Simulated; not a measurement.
# In2GaAs3: element swaps in one structure, part 3 of 3

What happens to the structure of In2GaAs3 under In → B? Each swap replaces an element on all its sites; cell and atoms are relaxed again.

DFT r2SCAN, scalar-relativistic, plane waves, PAW.

## (6) Relaxing cell and atoms (GaB2As3)

Input file input.yaml:

```yaml
crystal:
  lattice:
    - [-1.7791304961, 1.7791304961, 7.7878173304]
    - [1.7791304961, -1.7791304961, 7.7878173304]
    - [1.7791304961, 1.7791304961, -7.7878173304]
  atoms:
    - { symbol: B, position: [0.3252484111, 0.3252484111, 0.0] }
    - { symbol: B, position: [0.6747515889, 0.6747515889, 0.0] }
    - { symbol: Ga, position: [0.0, 0.0, 0.0] }
    - { symbol: As, position: [0.25, 0.75, 0.5] }
    - { symbol: As, position: [0.6003751624, 0.1003751624, 0.5] }
    - { symbol: As, position: [0.8996248376, 0.3996248376, 0.5] }
basis:
  ecutwfc: 500
kpoints:
  mp_grid: { grid: [10, 10, 10] }
hamiltonian:
  xc: r2scan
scf:
  occupations: { method: gaussian, width: 0.02 }
output:
  forces: true
  stress: true
  eigenvalues: true
relax:
  adjacent_minimum: "off"
  f_tol: 0.01
  max_steps: 60
  cell: { stress_tol: 0.1 }
```

Started as:

```sh
$ dft run input.yaml --threads 1 --pin off --max-ram 2560MiB --backend cpu --events-out ev --progress --plain --runs-dir out
```

What it wrote:

```text
Warning: RAYON_NUM_THREADS=1 ignored (pool sized by the plan → 1); use --threads N
basis.fft_grid_basis auto: the FFT boxes are laid along the combinations [[1, 0, 1], [0, 1, 1], [0, 0, 1]] of the cell's own vectors, 3.558, 3.558 and 8.184 Å long. The dense box has 27×27×60 points. Along the cell's own vectors, as sized, it would have 60×60×60, 4.94 times as many. Of the 8 symmetry operations that the crystal satisfies within crystal.symmetry.tolerance (time reversal apart; of a slab, those that keep its plane) the dense box along the cell's own vectors carries 8, and the one as laid loses 6 of those. basis.fft_grid_basis: typed keeps the cell's own vectors: state it where this run's energies or levels are differenced outside the engine with another run's, or held beside a run that keeps those vectors.
Engine: dft, x86_64-unknown-linux-gnu
Pseudopotentials: kind: paw
Pseudopotential: B, paw, valence charge 3, recommended cutoff 500 eV (meta_gga), B.paw
Pseudopotential: Ga, paw, valence charge 13, recommended cutoff 500 eV (meta_gga), Ga.paw
Pseudopotential: As, paw, valence charge 15, recommended cutoff 500 eV (meta_gga), As.paw
Functional definition: r2SCAN
  parameter k0 = 0.174
  parameter k1 = 0.065
  parameter a1 = 4.9479
  exchange = r2scan_x(k0 = k0, k1 = k1, a1 = a1)
  correlation = r2scan_c
Crystal: 6 atoms, lattice volume = 98.603 Å³
Basis set: ecut = 500 eV, 2529 PW (Γ), FFT grids on a1+a3, a2+a3, a3, exchange–correlation on 108×108×240 points (64 copies of the dense FFT grid, shifted against one another)
Bands: 39, of which v1, the nominal top of the filled ones, is band 32 counted from 1 (31 counted from 0)
Symmetry: 8 space group operations
Space group: I-4m2 (ITA 119), of the structure as read, at distance tolerance 4.6e-5 Å
k-points: 102 of 1000 (time reversal used)
Non-local potential: B, projectors of the file, l = 0: 2, l = 1: 2, l = 2: 1
Non-local potential: Ga, projectors of the file, l = 0: 2, l = 1: 2, l = 2: 3, l = 3: 1
Non-local potential: As, projectors of the file, l = 0: 2, l = 1: 2, l = 2: 3, l = 3: 1
PAW form: soft (Blöchl's): semilocal exchange-correlation on the pseudo side does not see the compensation charge
PAW frozen core: B, regenerated for the run's functional (the file was generated under x = pbe(κ = 0.804, μ = 0.2195149727645171), c = pbe(β = 0.06672455060314922))
PAW frozen core: Ga, regenerated for the run's functional (the file was generated under x = pbe(κ = 0.804, μ = 0.2195149727645171), c = pbe(β = 0.06672455060314922))
PAW frozen core: As, regenerated for the run's functional (the file was generated under x = pbe(κ = 0.804, μ = 0.2195149727645171), c = pbe(β = 0.06672455060314922))
PAW one-centre angular grid: B, 302 points (default); XC on 160 Gauss nodes
PAW one-centre angular grid: Ga, 590 points (default); XC on 160 Gauss nodes
PAW one-centre angular grid: As, 590 points (default); XC on 160 Gauss nodes
Initial density: superposition of atomic densities (neutral atoms: chi_scale 0, normalization atom), corrected by the library's trained network
Initial wavefunctions: pseudopotential atomic-orbital guess
Functional: x = r2scan, c = r2scan; τ floored in thin density (d = 2e-4 eV/Å³)
SCF iter   1: F=—  HF=-18697.412325 eV  |F-HF|=—  |Δ(HF+E_count)|=         —  Δρ=7.75e-3  dr2=8.70e-2  dr2_τ=1.42e-1  ethr=1.77e-3  ⟨swp⟩=6.2  Hψ=15504  notcnv=0  defer=1
preconditioner: auto → Resta (q_TF=auto, 2.539 Å⁻¹)  ε∞=3.7  [insulator: Δε(μ)=0.843 eV  Ē_g=13.265 eV  σ=0.020 eV  W_gap=1.00  n_scr=26 (ndim 8)  ℏωp=21.8 eV  f_vac=0.012  D(μ)=0.00/eV (n_scr^D=0)  ε∞_Penn≈3.7]
SCF iter   2: F=—  HF=-18697.456716 eV  |F-HF|=—  |Δ(HF+E_count)|=   4.44e-2  Δρ=2.64e-3  dr2=5.62e-3  dr2_τ=3.21e-4  ethr=1.36e-4  ⟨swp⟩=3.6  Hψ=8778  notcnv=0  defer=218
SCF iter   3: F=—  HF=-18697.455699 eV  |F-HF|=—  |Δ(HF+E_count)|=   1.02e-3  Δρ=1.70e-3  dr2=1.81e-3  dr2_τ=3.05e-5  ethr=8.78e-6  ⟨swp⟩=2.0  Hψ=5990  notcnv=0  defer=218
SCF iter   4: F=—  HF=-18697.455657 eV  |F-HF|=—  |Δ(HF+E_count)|=   4.20e-5  Δρ=4.59e-4  dr2=1.67e-4  dr2_τ=3.00e-6  ethr=2.84e-6  ⟨swp⟩=2.0  Hψ=5983  notcnv=0  defer=218
SCF iter   5: F=—  HF=-18697.455679 eV  |F-HF|=—  |Δ(HF+E_count)|=   2.14e-5  Δρ=1.36e-4  dr2=1.90e-5  dr2_τ=2.37e-7  ethr=2.60e-7  ⟨swp⟩=2.1  Hψ=5704  notcnv=0  defer=218
SCF iter   6: F=—  HF=-18697.455682 eV  |F-HF|=—  |Δ(HF+E_count)|=   3.31e-6  Δρ=4.93e-5  dr2=2.46e-6  dr2_τ=3.42e-8  ethr=2.97e-8  ⟨swp⟩=3.0  Hψ=6985  notcnv=0  defer=218
SCF iter   7: F=—  HF=-18697.455683 eV  |F-HF|=—  |Δ(HF+E_count)|=   1.05e-6  Δρ=1.26e-5  dr2=1.21e-7  dr2_τ=2.48e-9  ethr=3.84e-9  ⟨swp⟩=2.0  Hψ=4945  notcnv=0  defer=218
SCF iter   8: F=-18697.455683 eV  HF=-18697.455683 eV  |F-HF|=2.47e-10  |Δ(HF+E_count)|=   5.15e-8  Δρ=2.57e-6  dr2=5.62e-9  dr2_τ=1.23e-10  ethr=1.56e-10  ⟨swp⟩=9.3  Hψ=16487  notcnv=0
SCF 1 converged in 8 iterations: F = -18697.455683 eV  dr2 = 5.62e-9
relax step   1: F+E_penalty+E_count = -18697.45568300 eV  Δ(F+E_penalty+E_count) = +0.000e0 eV  max|allowed force component| = 3.835e-2 eV/Å  Δτ_max = 0.0000 Å  P = -0.005 GPa  Ω = 98.603 Å³  (8 SCF iters, dr2 threshold 1.00e-7 eV, accepted)
Crystal: 6 atoms, lattice volume = 98.602 Å³
Initial density: handed on by an earlier stage of this run
Initial wavefunctions: those handed on with the density
iter 1 solved again at ethr=5.22e-8 eV; its pass at ethr=3.10e-3 eV (dr2=3.34e-5 eV) is discarded
SCF iter   1: F=—  HF=-18697.455514 eV  |F-HF|=—  |Δ(HF+E_count)|=         —  Δρ=2.42e-4  dr2=3.13e-5  dr2_τ=5.97e-5  ethr=5.22e-8  ⟨swp⟩=3.0  Hψ=19255  notcnv=0
preconditioner: auto → Resta (q_TF=auto, 2.539 Å⁻¹)  ε∞=3.8  [insulator: Δε(μ)=0.740 eV  Ē_g=13.124 eV  σ=0.020 eV  W_gap=1.00  n_scr=26 (ndim 8)  ℏωp=21.8 eV  f_vac=0.014  D(μ)=0.00/eV (n_scr^D=0)  ε∞_Penn≈3.8]
SCF iter   2: F=—  HF=-18697.455628 eV  |F-HF|=—  |Δ(HF+E_count)|=   1.14e-4  Δρ=1.49e-4  dr2=1.19e-5  dr2_τ=8.49e-8  ethr=4.89e-8  ⟨swp⟩=2.0  Hψ=5313  notcnv=0
SCF iter   3: F=—  HF=-18697.455634 eV  |F-HF|=—  |Δ(HF+E_count)|=   6.01e-6  Δρ=1.84e-5  dr2=5.56e-7  dr2_τ=1.26e-8  ethr=1.86e-8  ⟨swp⟩=2.0  Hψ=5199  notcnv=0
SCF iter   4: F=-18697.455634 eV  HF=-18697.455634 eV  |F-HF|=2.11e-10  |Δ(HF+E_count)|=   3.35e-8  Δρ=7.41e-6  dr2=3.33e-8  dr2_τ=8.10e-10  ethr=1.44e-10  ⟨swp⟩=5.9  Hψ=16548  notcnv=0
SCF 2 converged in 4 iterations: F = -18697.455634 eV  dr2 = 3.33e-8
relax step   2: F+E_penalty+E_count = -18697.45563375 eV  Δ(F+E_penalty+E_count) = +4.925e-5 eV  max|allowed force component| = 2.039e-2 eV/Å  Δτ_max = 0.0033 Å  P = -0.004 GPa  Ω = 98.602 Å³  energy of the carried Pulay correction = +3.103e-7 eV  (4 SCF iters, dr2 threshold 9.19e-8 eV, rejected (line search))
Crystal: 6 atoms, lattice volume = 98.597 Å³
iter 1 solved again at ethr=1.26e-8 eV; its pass at ethr=3.10e-3 eV (dr2=8.09e-6 eV) is discarded
SCF iter   1: F=—  HF=-18697.455783 eV  |F-HF|=—  |Δ(HF+E_count)|=         —  Δρ=1.19e-4  dr2=7.55e-6  dr2_τ=1.31e-5  ethr=1.26e-8  ⟨swp⟩=3.0  Hψ=18983  notcnv=0
preconditioner: auto → Resta (q_TF=auto, 2.539 Å⁻¹)  ε∞=3.8  [insulator: Δε(μ)=0.754 eV  Ē_g=13.124 eV  σ=0.020 eV  W_gap=1.00  n_scr=26 (ndim 8)  ℏωp=21.8 eV  f_vac=0.014  D(μ)=0.00/eV (n_scr^D=0)  ε∞_Penn≈3.8]
SCF iter   2: F=—  HF=-18697.455815 eV  |F-HF|=—  |Δ(HF+E_count)|=   3.20e-5  Δρ=7.53e-5  dr2=3.05e-6  dr2_τ=2.21e-8  ethr=1.18e-8  ⟨swp⟩=2.0  Hψ=5415  notcnv=0
SCF iter   3: F=—  HF=-18697.455817 eV  |F-HF|=—  |Δ(HF+E_count)|=   2.36e-6  Δρ=9.73e-6  dr2=1.73e-7  dr2_τ=5.05e-9  ethr=4.76e-9  ⟨swp⟩=2.0  Hψ=5202  notcnv=0
SCF iter   4: F=—  HF=-18697.455817 eV  |F-HF|=—  |Δ(HF+E_count)|=   2.73e-8  Δρ=4.45e-6  dr2=1.12e-8  dr2_τ=3.50e-10  ethr=2.70e-10  ⟨swp⟩=2.0  Hψ=6732  notcnv=0
SCF iter   5: F=—  HF=-18697.455817 eV  |F-HF|=—  |Δ(HF+E_count)|=   3.35e-9  Δρ=2.01e-6  dr2=3.51e-9  dr2_τ=4.87e-11  ethr=1.74e-11  ⟨swp⟩=2.0  Hψ=6732  notcnv=0
SCF iter   6: F=—  HF=-18697.455817 eV  |F-HF|=—  |Δ(HF+E_count)|=   1.88e-9  Δρ=9.46e-7  dr2=7.38e-10  dr2_τ=8.69e-12  ethr=5.49e-12  ⟨swp⟩=2.0  Hψ=5712  notcnv=0
SCF iter   7: F=-18697.455817 eV  HF=-18697.455817 eV  |F-HF|=4.73e-11  |Δ(HF+E_count)|=  3.20e-10  Δρ=3.06e-7  dr2=9.44e-11  dr2_τ=1.13e-12  ethr=1.00e-12  ⟨swp⟩=4.8  Hψ=13561  notcnv=0
SCF 3 converged in 7 iterations: F = -18697.455817 eV  dr2 = 9.44e-11
relax step   3: F+E_penalty+E_count = -18697.45581744 eV  Δ(F+E_penalty+E_count) = -1.344e-4 eV  max|allowed force component| = 3.702e-3 eV/Å  Δτ_max = 0.0020 Å  P = -0.001 GPa  Ω = 98.597 Å³  energy of the carried Pulay correction = +1.178e-6 eV  (7 SCF iters, accepted)
Initial wavefunctions: pseudopotential atomic-orbital guess (no wavefunctions were taken with the density)
iter 1 solved again at ethr=1.64e-7 eV; its pass at ethr=3.10e-3 eV (dr2=1.05e-4 eV) is discarded
SCF iter   1: F=—  HF=-18697.455816 eV  |F-HF|=—  |Δ(HF+E_count)|=         —  Δρ=1.09e-6  dr2=3.81e-10  dr2_τ=4.85e-10  ethr=1.64e-7  ⟨swp⟩=3.5  Hψ=24566  notcnv=0
eigensolver tolerance schedule: the retry pair's looser diagonalisation over-reported the residual by 274861.33 of it (diagonalisation noise at an unbounded share of the residual, at the tolerance the schedule requests for it); recorded, not acted on — ethr = c·dr2/N_el stays at c = 1.0e-1
SCF iter   2: F=—  HF=-18697.455815 eV  |F-HF|=—  |Δ(HF+E_count)|=   4.47e-7  Δρ=5.38e-7  dr2=1.12e-10  dr2_τ=1.62e-11  ethr=1.00e-12  ⟨swp⟩=4.2  Hψ=20821  notcnv=0
SCF iter   3: F=-18697.455815 eV  HF=-18697.455815 eV  |F-HF|=6.91e-11  |Δ(HF+E_count)|=  4.73e-11  Δρ=3.41e-7  dr2=3.97e-11  dr2_τ=4.43e-12  ethr=1.00e-12  ⟨swp⟩=2.8  Hψ=12537  notcnv=0
SCF 4 converged in 3 iterations: F = -18697.455815 eV  dr2 = 3.97e-11
relax step   4: F+E_penalty+E_count = -18697.45581507 eV  Δ(F+E_penalty+E_count) = +2.375e-6 eV  max|allowed force component| = 3.701e-3 eV/Å  Δτ_max = 0.0000 Å  P = -0.001 GPa  Ω = 98.597 Å³  stress off target by 8.36e-3 GPa  SCF on the basis re-selected at this cell (its energy is not comparable with the rows above)  (3 SCF iters)
basis re-selected at this cell: Δ(F+E_penalty+E_count) = +2.375e-6 eV, ΔP = -0.000 GPa vs the last step (what re-selecting the basis moved, of the pressure what is left beyond the Pulay correction that the steps carried, after the strain that the cell walked since its last selection, with what the two solves' SCF thresholds leave and, on support functions, any second-order correction that the steps lacked; it is no measure of the basis error at this ecutwfc). This SCF's stress stands 8.36e-3 GPa from its target on what of the cell is left free (relax.cell.stress_tol is 1.00e-1 GPa) and its largest allowed force component is 3.70e-3 eV/Å (relax.f_tol is 1.00e-2 eV/Å): within both
SCF converged after 3 iterations
Free energy (F): -18697.455815 eV
Harris-Foulkes:  -18697.455815 eV  (|F-HF|=6.91e-11)
Internal energy: -18697.455815 eV  (E = F + TS)
E sigma→0 (E₀):  -18697.455815 eV
Fermi energy:    10.720897 eV
--- Per-component energies (eV) ---
  E_band       = -763.798985
  E_kinetic    = 518.526675
  E_local      = -7291.062516  (includes V_loc(G=0)·N_el)
  E_nonlocal   = -1559.217531
  E_hartree    = 3857.636070
  E_xc         = -347.400617
  E_vxc        = -394.448174  (∫ρ·V_xc dr)
  E_paw        = -7708.540850  (= ΣΔE_a)
  E_vpaw       = 227.093479  (= ΣTr[D̂ρ^β])
  E_aug_tail   = -0.000066  (compensation charges beyond the density's cutoff)
  E_vtau       = 20.037109  (kinetic-family band-sum trace: ∫τ·v_τ [+ j·A + Jᵃ·Aᵃ] dr)
  E_ewald      = -6162.334803
  E_core_change = -5.062177  (= ΣΔE_core)
  E_smearing   = -0.000000  (= −TS)
  E_closure    = 0.000000  (closes the sum)
  Σ components = -18697.455815   (vs F -18697.455815, Δ=0.00e0)
--- Forces (eV/Å), atoms counted from 1 ---
  atom   1  B     -0.00000000     0.00000000     0.00289921
  atom   2  B     -0.00000000     0.00000000    -0.00289921
  atom   3  Ga    -0.00000000     0.00000000    -0.00000000
  atom   4  As     0.00000000     0.00000000    -0.00000000
  atom   5  As     0.00000000    -0.00000000     0.00370084
  atom   6  As     0.00000000     0.00000000    -0.00370084
  max |Σ_I F_I| component: 4.93e-17 eV/Å
--- Stress (GPa, compression-positive) ---
       -0.005230       0.000000      -0.000000
        0.000000      -0.005230       0.000000
       -0.000000       0.000000       0.008357
  P = ⅓ Tr σ = -0.0007 GPa (-0.007 kbar)
--- Band table (eV; the first three rows and the last of 102) ---
  k-point 0: bands = ["-26.7020", "-26.7020", "-26.6991", "-26.6925", "-26.6739", "-26.3582", "-26.3582", "-26.3535", "-26.3533", "-26.3442", "-26.3442", "-26.3305", "-26.3301", "-26.3189", "-26.3186", "-5.6034", "-5.4431", "-5.4274", "-5.4274", "-5.3662", "-5.1798", "-3.2415", "-2.6890", "3.6726", "3.7330", "6.0163", "6.0163", "7.2387", "7.2387", "9.7479", "10.3439", "10.3439", "11.1055", "11.2809", "12.5352", "12.6531", "13.4419", "13.4419", "13.9647"]
  k-point 1: bands = ["-26.7021", "-26.7021", "-26.6980", "-26.6921", "-26.6742", "-26.3584", "-26.3583", "-26.3527", "-26.3525", "-26.3444", "-26.3442", "-26.3299", "-26.3294", "-26.3192", "-26.3189", "-5.5952", "-5.4652", "-5.4327", "-5.3962", "-5.3710", "-4.9930", "-3.0715", "-2.5469", "3.3808", "3.4814", "5.7248", "5.8494", "6.8453", "6.8808", "9.1136", "9.1160", "9.6416", "12.0359", "12.2657", "12.9579", "13.2194", "13.5823", "14.2380", "14.7962"]
  k-point 2: bands = ["-26.7025", "-26.7025", "-26.6951", "-26.6911", "-26.6751", "-26.3589", "-26.3585", "-26.3508", "-26.3506", "-26.3450", "-26.3444", "-26.3280", "-26.3277", "-26.3200", "-26.3198", "-5.5775", "-5.4959", "-5.4357", "-5.3850", "-5.3713", "-4.4050", "-2.6006", "-2.1753", "2.8090", "2.8092", "5.0068", "5.0884", "6.4744", "6.6391", "7.5293", "7.9466", "8.4916", "12.1221", "13.5768", "14.2595", "14.4610", "14.4913", "15.0251", "15.2779"]
  k-point 101: bands = ["-26.7020", "-26.7020", "-26.6991", "-26.6925", "-26.6739", "-26.3582", "-26.3582", "-26.3535", "-26.3533", "-26.3442", "-26.3442", "-26.3305", "-26.3301", "-26.3189", "-26.3185", "-5.6371", "-5.4274", "-5.4274", "-5.3838", "-5.3662", "-4.9346", "-4.2381", "-1.4254", "1.4705", "5.8639", "5.8639", "7.0799", "7.2769", "7.7703", "7.7703", "9.4922", "9.4922", "11.1324", "11.3602", "12.1895", "13.1438", "14.8640", "15.0566", "15.0566"]
--- Relaxed structure (3 steps of the walk, 2 accepted, 1 SCFs on fresh bases) ---
  F+E_penalty+E_count = -18697.45581507 eV   max|allowed force component| = 3.701e-3 eV/Å   (the final SCF, on the basis selected at the relaxed cell)
  cell:  # Å, volume = 98.5968 Å³
    - [-1.7799083024821756, 1.7799083024821756, 7.780502147043614]
    - [1.7799083024821756, -1.7799083024821756, 7.780502147043614]
    - [1.7799083024821756, 1.7799083024821756, -7.780502147043614]
  atoms:
    - { symbol: B, position: [0.3252066411055098, 0.3252066411055098, 4.051175667764714e-36] }
    - { symbol: B, position: [0.6747933588944901, 0.6747933588944901, 7.918960356259217e-35] }
    - { symbol: Ga, position: [4.640590666541382e-21, 4.6405906665413925e-21, 7.259031661446096e-36] }
    - { symbol: As, position: [0.25, 0.75, 0.5] }
    - { symbol: As, position: [0.6005025560821963, 0.1005025560821963, 0.5] }
    - { symbol: As, position: [0.8994974439178036, 0.3994974439178037, 0.5] }
```

Wall time 3.7 min (1 thread of Oxide Virtual Turin-like (Zen 5), shared host); peak memory 0.81 GiB.

The steps of the relaxation:

| step | E - E(step 1) (eV/cell) | largest force component (eV/Å) | pressure (GPa) | volume (Å³) |
| --- | --- | --- | --- | --- |
| 1 | 0.0000 | 0.0384 | 0.00 | 98.60 |
| 2 | 0.0000 | 0.0204 | 0.00 | 98.60 |
| 3 | -0.0001 | 0.0037 | 0.00 | 98.60 |
| 4 | -0.0001 | 0.0037 | 0.00 | 98.60 |

Step 1 is the start. Step 4 repeats the geometry before it on a plane-wave basis chosen anew for that cell, so its energy need not be comparable with the rows above. Step 2 was tried and not accepted.

Lengths and angles in the start's conventional setting:

|  | before | after | change |
| --- | --- | --- | --- |
| a (Å) | 3.558 | 3.560 | 0.0 % |
| b (Å) | 3.558 | 3.560 | 0.0 % |
| c (Å) | 15.576 | 15.561 | -0.1 % |
| volume (Å³/atom) | 16.43 | 16.43 | 0.0 % |
| shortest distance (Å) | 2.123 | 2.122 | 0.0 % |
| space group (0.01 Å) | I-4m2 | I-4m2 | same |

Forces and stress were held to the start's 8 operations: a distortion of lower symmetry was not tested.

## (7) Seeking the band edges (GaB2As3)

Input file input.yaml:

```yaml
crystal:
  lattice:
    - [-1.7799083025, 1.7799083025, 7.780502147]
    - [1.7799083025, -1.7799083025, 7.780502147]
    - [1.7799083025, 1.7799083025, -7.780502147]
  atoms:
    - { symbol: B, position: [0.3252066411, 0.3252066411, 0.0] }
    - { symbol: B, position: [0.6747933589, 0.6747933589, 0.0] }
    - { symbol: Ga, position: [0.0, 0.0, 0.0] }
    - { symbol: As, position: [0.25, 0.75, 0.5] }
    - { symbol: As, position: [0.6005025561, 0.1005025561, 0.5] }
    - { symbol: As, position: [0.8994974439, 0.3994974439, 0.5] }
basis:
  ecutwfc: 500
kpoints:
  mp_grid: { grid: [10, 10, 10] }
  band_path: { path: [VBM, CBM], npoints: 2 }
hamiltonian:
  xc: r2scan
scf:
  occupations: { method: gaussian, width: 0.02 }
output:
  forces: true
  stress: true
  eigenvalues: true
checkpoint:
  read: start.run
  write: ck
  compress: false
  write_wavefunctions: false
  write_every: 100000
```

Started as:

```sh
$ dft run input.yaml --threads 1 --pin off --max-ram 2560MiB --backend cpu --events-out ev --progress --plain --runs-dir out
```

What it wrote, cut to the lines that bear on the results:

```text
[...]
SCF converged after 3 iterations
Free energy (F): -18697.455815 eV
[...]
E sigma→0 (E₀):  -18697.455815 eV
Fermi energy:    10.720896 eV
[...]
--- Forces (eV/Å), atoms counted from 1 ---
  atom   1  B     -0.00000000    -0.00000000     0.00289902
  atom   2  B     -0.00000000     0.00000000    -0.00289902
  atom   3  Ga    -0.00000000    -0.00000000     0.00000000
  atom   4  As     0.00000000     0.00000000    -0.00000000
  atom   5  As     0.00000000    -0.00000000     0.00370141
  atom   6  As     0.00000000     0.00000000    -0.00370141
[...]
--- Stress (GPa, compression-positive) ---
       -0.005234       0.000000      -0.000000
        0.000000      -0.005234       0.000000
       -0.000000       0.000000       0.008358
  P = ⅓ Tr σ = -0.0007 GPa (-0.007 kbar)
--- Band table (eV; the first three rows and the last of 102) ---
[...]
```

Run time: 96 s. Hardware: 1 thread of Oxide Virtual Turin-like (Zen 5), shared host; peak memory 0.76 GiB.

Valence top (0.000, 0.000, 0.000), conduction bottom (0.198, 0.198, -0.198) in fractional k; the gap is 0.754 eV.

## (8) The crystals compared

Lengths are those of the vectors of the cell that was run:

```
  swap   formula  volume (Å³/atom)  a (Å)  b (Å)  c (Å)  gap (eV)  space group  ΔH_f (eV/atom)
  none  In2GaAs3             26.51  9.470  9.470  9.470    0.20 d  I-4m2 (119)          -0.389
In → B   GaB2As3             16.43  8.178  8.178  8.178    0.75 i  I-4m2 (119)          -0.055
```

Lengths are those of the computed cell. Gaps are Kohn-Sham gaps over the whole zone (d direct, i indirect). Formation energies count from the elements' standard states in the same functional (gases as molecules), at zero temperature and without zero-point motion.

## (9) What came out

The summary covers parts 1 to 3.

| quantity | value |
| --- | --- |
| In → B (GaB2As3) | 16.43 Å³/atom, gap 0.75 eV, ΔH_f -0.05 eV/atom |

In words: In → B changes the volume per atom by -38.0 %. Both keep a gap; it moves in GaB2As3, from 0.20 to 0.75 eV. In2GaAs3 has the lowest formation energy in this structure (-0.39 eV/atom). A negative value alone does not show stability: other structures and competing compounds were not computed.

Spin-orbit coupling is left out, though the cell holds In; it can move the gap.
